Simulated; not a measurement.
# NbVC2 under changes of volume

One of the cells (10.328 Å³/atom); the others are scaled copies at fixed shape and fractional positions:

```xyz
4
Lattice="1.5432 0.8910 5.0075 -1.5432 0.8910 5.0075 0.0000 -1.7820 5.0075" Properties=species:S:1:pos:R:3 pbc="T T T"
Nb    0.0000    0.0000    0.0000
V     0.0000    0.0000    7.5113
C     0.0000    0.0000    3.6719
C     0.0000    0.0000   11.3506
```

The cell comes from a database or a generator and needn't be the stable form of this composition.

```yaml
Program: an electronic-structure code
Functional: LDA
Potentials_or_basis: built-in PAW
Cutoff: "420 eV (not typed: the program's choice for these potentials)"
k_mesh: 10 × 10 × 10
Occupations: fermi-dirac, width 0.05 eV
Spin: collinear spin, ferromagnetic start
Starting_moments: "[0.0, 2.0, 0.0, 0.0] μB"
```

| volume (Å³/atom) | energy over the lowest point (meV/atom) | pressure (GPa) | largest force (eV/Å) |
| --- | --- | --- | --- |
| 9.708 | 0.00 | 0.5 | 0.003 |
| 9.915 | 3.94 | -6.4 | 0.064 |
| 10.121 | 16.20 | -12.5 | 0.127 |
| 10.328 | 35.94 | -18.0 | 0.185 |
| 10.535 | 62.37 | -22.9 | 0.238 |
| 10.741 | 94.78 | -27.3 | 0.287 |
| 10.948 | ? | ? | ? |

**Question.** What does the run at 10.948 Å³/atom give?

**Answer.** Energy over the lowest point 132.56 meV/atom; pressure -31.2 GPa; largest force 0.332 eV/Å.

Worked out: A Birch-Murnaghan fit of order 3 (a polynomial in V^(-2/3)) to the other rows has its minimum at 9.72 Å³/atom with B0 = V·E''(V) = 334 GPa and B' = 4.0 at fixed shape and positions, which overstates the stiffness. It gives 132.74 meV/atom at 10.948 Å³/atom, against the run's 132.56, and -dE/dV = -31.4 GPa, against -31.2.

Energies are extrapolated to zero smearing.

Caveats: the PAW data sets come from PBE, with cores solved anew for the run's functional, which leaves a small shift of forces and pressure; the starting moments weren't kept.

Run times: 7 timed runs behind this (LDA single point; inputs of 4 atoms) took 9.9 to 13 s of wall time each (median 11 s), on 2 threads of AMD EPYC 7R43 (Zen 3). Launch command: `dft run input.yaml --threads 2 --pin off --max-ram 5632MiB --backend cpu --events-out ev --progress --plain --runs-dir out`. The hosts were shared, and the program was a development build.
